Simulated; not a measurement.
**IrRu under changes of volume**

One of the cells (13.924 Å³/atom); the others are scaled copies at fixed shape and fractional positions:

```
Ir Ru
1.0
     2.72491    0.00000    0.00000
    -1.36246    2.35984    0.00000
     0.00000    0.00000    4.33070
Ir Ru
1 1
Cartesian
  0.0000 0.0000 2.1653
  1.3625 0.7866 0.0000
```

The cell comes from a database or a generator and needn't be the stable form of this composition.

* Program: an electronic-structure code
* Functional: PBE
* Potentials or basis: built-in PAW
* Cutoff: 420 eV (not typed: the program's choice for these potentials)
* k mesh: 11 × 11 × 6
* Occupations: fermi-dirac, width 0.05 eV
* Spin: no spin polarisation

| volume (Å³/atom) | energy over the lowest point (meV/atom) | pressure (GPa) |
| --- | --- | --- |
| 13.089 | 92.16 | 30.8 |
| 13.367 | 47.24 | 21.2 |
| 13.645 | ? | ? |
| 13.924 | 2.81 | 5.1 |
| 14.202 | 0.00 | -1.6 |
| 14.481 | 8.23 | -7.6 |
| 14.759 | 26.26 | -12.9 |

Question: What does the run at 13.645 Å³/atom give?

Answer: Energy over the lowest point 18.04 meV/atom; pressure 12.7 GPa.

Worked out: A Birch-Murnaghan fit of order 3 (a polynomial in V^(-2/3)) to the other rows has its minimum at 14.13 Å³/atom with B0 = V·E''(V) = 332 GPa and B' = 5.0 at fixed shape and positions, which overstates the stiffness. It gives 18.06 meV/atom at 13.645 Å³/atom, against the run's 18.04, and -dE/dV = 12.6 GPa, against 12.7.

Energies are extrapolated to zero smearing.

Time and hardware: 7 timed runs behind this (PBE single point; inputs of 2 atoms) took 1.7 to 2.5 s of wall time each (median 1.8 s), on one thread of Intel Xeon at 2.3 GHz. Launch command: `dft run input.yaml --threads 1 --pin off --max-ram 3584MiB --backend cpu --events-out ev --progress --plain --runs-dir out`. The hosts were shared, so the times are rough. The program was a development build.
